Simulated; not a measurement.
# C2H4BClO: trial inputs and their diagnosis

Aim: try 3 inputs for C2H4BClO as typed, read how each ends, and find what has to change.

Computed with an electronic-structure code, Gaussian basis. Level: the settings change from run to run.

## 1. The relaxed structure

An earlier PBE0-D4 in a triple-zeta def2 set relaxation fixed the geometry.

SMILES `ClB1CCO1`, 9 atoms, charge 0, spin multiplicity 1.

Atoms are counted from 1 here; the program's logs count them from 0.

Bond lengths: Cl1–B2 1.742 Å, B2–C3 1.572 Å, B2–O5 1.359 Å, C3–C4 1.533 Å, C3–H6 1.089 Å, C3–H7 1.089 Å, C4–O5 1.463 Å, C4–H8 1.091 Å, C4–H9 1.091 Å. Angles: Cl1–B2–C3 137.8°, Cl1–B2–O5 125.5°, C3–B2–O5 96.7°, B2–C3–C4 79.6°, B2–C3–H6 117.2°, B2–C3–H7 117.2°, C4–C3–H6 115.5°, C4–C3–H7 115.5°, H6–C3–H7 109.5°, C3–C4–O5 94.2°, C3–C4–H8 115.9°, C3–C4–H9 115.9°, O5–C4–H8 109.6°, O5–C4–H9 109.6°, H8–C4–H9 110.3°, B2–O5–C4 89.5°.

## 2. Input 1

in.yaml reads:

```yaml
crystal:
  periodic: [false, false, false]
  atoms:
    - {symbol: Cl, position_ang: [-1.580606, 2.285075, 0.979590]}
    - {symbol: B, position_ang: [-0.691452, 0.741272, 0.364192]}
    - {symbol: C, position_ang: [0.625055, 0.062508, 0.498670]}
    - {symbol: C, position_ang: [0.085191, -0.694044, -0.669336]}
    - {symbol: O, position_ang: [-1.212608, 0.153508, -0.740462]}
    - {symbol: H, position_ang: [1.619472, 0.499368, 0.220300]}
    - {symbol: H, position_ang: [0.748846, -0.349188, 1.287766]}
    - {symbol: H, position_ang: [0.786735, -0.735087, -1.653031]}
    - {symbol: H, position_ang: [-0.289889, -1.721657, -0.463663]}
basis:
  gaussian: {orbitals: def2-mTZVP, fitting: {mean_field: cc-pVTZ-jkfit}, point_charges: [{charge: -1.00, position_ang: [4.817, 0.302, -0.287]}]}
hamiltonian: {xc: {name: CAM-B3LYP}}
relax: {f_tol: 0.0001, max_steps: 1}
```

Command:

```bash
> dft run in.yaml --threads 2 --pin off --events-out ev --progress --plain --max-ram 4352MiB
```

Output:

```text
Functional definition: CAM-B3LYP
  name "CAM-B3LYP"
  cite "Yanai, Tew & Handy, Chem. Phys. Lett. 393, 51 (2004) doi:10.1016/j.cplett.2004.06.011"
  cite "Iikura, Tsuneda, Yanai & Hirao, J. Chem. Phys. 115, 3540 (2001) doi:10.1063/1.1383587"
  cite "Becke, Phys. Rev. A 38, 3098 (1988) doi:10.1103/PhysRevA.38.3098"
  cite "Lee, Yang & Parr, Phys. Rev. B 37, 785 (1988) doi:10.1103/PhysRevB.37.785"
  cite "Vosko, Wilk & Nusair, Can. J. Phys. 58, 1200 (1980) doi:10.1139/p80-159"
  parameter alpha = 0.19
  parameter beta = 0.46
  parameter omega = 0.33/bohr
  parameter ac = 0.81
  # Exact exchange under (alpha + beta erf(omega r))/r, Becke's under what is left of 1/r.
  exchange = (1 - alpha - beta)*b88_x + beta*b88_x_sr(omega) + alpha*exact_x + beta*exact_x_lr(omega)
  correlation = (1 - ac)*vwn5_c + ac*lyp_c
557 factors; integrals over basis functions are off by at most 2.1e-1 eV
557 factors; integrals over basis functions are off by at most 1.5e-5 eV
mean field evaluation 1: about -17379.0975 eV, gradient 5.8e1 eV
mean field evaluation 2: about -17377.4971 eV, gradient 6.7e1 eV
mean field evaluation 4: about -17385.4389 eV, gradient 2.5e0 eV
mean field evaluation 8: about -17385.4554 eV, gradient 3.7e-2 eV
mean field -17385.45544569 eV, -638.9037033443 hartree, gradient 4.1e-5 eV, S^2 0.000000; 0 other end points of the search recorded, 0 dependent functions left out
the calculation of the forces begins
reference -17385.45557152 eV, -638.9037079682 hartree; 23, 23 occupied and 92, 92 virtual orbitals, 557 factors
relax step   1: F+E_penalty+E_count = -17385.45544569 eV  Δ(F+E_penalty+E_count) = +0.000e0 eV  max|allowed force component| = 9.723e0 eV/Å  Δτ_max = 0.0000 Å  (26 SCF iters, accepted)
Error: geometry relaxation did not converge after 1 steps: max|allowed force component| = 9.72e0 eV/Å (threshold 1.0e-4). Raise `relax.max_steps` over both its present limit and 1, loosen `relax.f_tol`, or start from a geometry closer to equilibrium. Where this run's directory can be resumed (`checkpoint.write`), a resume goes on for up to `relax.max_steps` more
```

Wall time 2.1 s (2 threads of Arm Neoverse V1, shared host).

Diagnosis: It stopped unconverged. The relaxation is allowed too few steps for its threshold. The start was also shaken off the relaxed geometry, so there is far to go. Fix: raise relax.max_steps, and remove the point charge.

## 3. Input 2

in.yaml reads:

```yaml
crystal:
  periodic: [false, false, false]
  atoms:
    - {symbol: Cl, position_ang: [-3.194209, 3.932966, 1.711473]}
    - {symbol: B, position_ang: [-1.517403, 1.515379, 0.391380]}
    - {symbol: C, position_ang: [1.227385, 0.215182, 1.090489]}
    - {symbol: C, position_ang: [0.267574, -1.359925, -1.232991]}
    - {symbol: O, position_ang: [-2.525663, -0.388670, -1.166378]}
    - {symbol: H, position_ang: [2.922223, 1.280182, 0.563796]}
    - {symbol: H, position_ang: [1.299072, -0.713435, 2.711317]}
    - {symbol: H, position_ang: [1.038859, -1.247783, -3.078324]}
    - {symbol: H, position_ang: [-0.406978, -3.330787, -0.764211]}
basis:
  gaussian: {orbitals: aug-cc-pVDZ}
hamiltonian: {xc: {name: BHLYP}, dispersion: d3bj}
accuracy: high
```

The command is unchanged.

Output:

```text
Functional definition: BHLYP
  name "BHLYP"
  cite "Becke, J. Chem. Phys. 98, 1372 (1993) doi:10.1063/1.464304"
  cite "Becke, Phys. Rev. A 38, 3098 (1988) doi:10.1103/PhysRevA.38.3098"
  cite "Lee, Yang & Parr, Phys. Rev. B 37, 785 (1988) doi:10.1103/PhysRevB.37.785"
  parameter a = 0.5
  exchange = (1 - a)*b88_x + a*exact_x
  correlation = lyp_c
3270 factors; integrals over basis functions are off by at most 8.3e-9 eV
mean field evaluation 1: about -17318.2049 eV, gradient 8.5e1 eV
mean field evaluation 2: about -16500.4255 eV, gradient 2.4e2 eV
mean field evaluation 4: about -17317.4559 eV, gradient 8.7e1 eV
mean field evaluation 8: about -17347.8517 eV, gradient 3.3e0 eV
mean field evaluation 16: about -17348.0353 eV, gradient 1.9e-3 eV
mean field evaluation 32: about -17347.6818 eV, gradient 6.6e0 eV
mean field -17348.03525319 eV, -637.5285366343 hartree, gradient 2.8e-8 eV, S^2 0.000000; 4 other end points of the search recorded, 0 dependent functions left out
reference -17348.03529361 eV, -637.5285381195 hartree; 23, 23 occupied and 132, 132 virtual orbitals, 3270 factors
Total energy: -17348.25697872 eV, -637.5366848969 hartree
```

It took 33 s on 2 threads of Arm Neoverse V1, shared host; peak memory 0.75 GiB.

Diagnosis: It ended without an error, which proves nothing about the input. The coordinates are in bohr but typed as ångström. The shortest distance is 1.87 Å (C3–H7), against 1.09 Å in the relaxed molecule. Its energy is no property of the relaxed molecule. Fix: take the coordinates from the file in ångström.

## 4. Input 3

in.yaml reads:

```yaml
crystal:
  periodic: [false, false, false]
  atoms:
    - {symbol: Cl, position_ang: [-1.542312, 2.041044, 0.895351]}
    - {symbol: B, position_ang: [-0.868643, 0.980706, 0.346541]}
    - {symbol: C, position_ang: [0.517194, 0.034025, 0.347838]}
    - {symbol: C, position_ang: [0.256513, -1.008969, -0.513600]}
    - {symbol: O, position_ang: [-1.313516, -0.207464, -0.693435]}
    - {symbol: H, position_ang: [1.510545, 0.794939, 0.054060]}
    - {symbol: H, position_ang: [0.980242, -0.447916, 1.346929]}
    - {symbol: H, position_ang: [0.310351, -0.698920, -1.559968]}
    - {symbol: H, position_ang: [-0.140886, -1.727080, -0.423037]}
basis:
  gaussian: {orbitals: def2-TZVPPP}
total_charge: 1
magnetization: {spin_polarized: true, initial_magnetization: 1}
hamiltonian: {xc: {name: B97M-V}}
accuracy: high
scf: {lower_state_search: light}
```

Same command.

Output:

```text
Error: <dir> can't be read: No such file or directory (os error 2)
```

It took 0.05 s on 2 threads of Arm Neoverse V1, shared host.

**Diagnosis.** Nothing was computed: the input was turned down at the start. Its message: «<dir> can't be read: No such file or directory (os error 2)» No basis of that name is known. What to do: name a listed orbital basis. The input also asks for charge 1 and multiplicity 2, not those of the species named; set them back first. Its coordinates are also moved off the relaxed structure.

## 5. Summary

```csv
input,level,ended,cause,time
1,CAM-B3LYP/def2-mTZVP,not converged,the relaxation is allowed too few steps for its threshold,2.1 s
2,BHLYP/aug-cc-pVDZ,converged,the coordinates are in bohr but typed as ångström,33 s
3,B97M-V/def2-TZVPPP,refused,no basis of that name is known,0.05 s
```

In words: 1 not converged, 1 converged, 1 refused. A refusal costs next to no computing time. The dangerous case is the input that converges on a wrong geometry, charge, spin, basis or grid: often only a look at the input shows it.
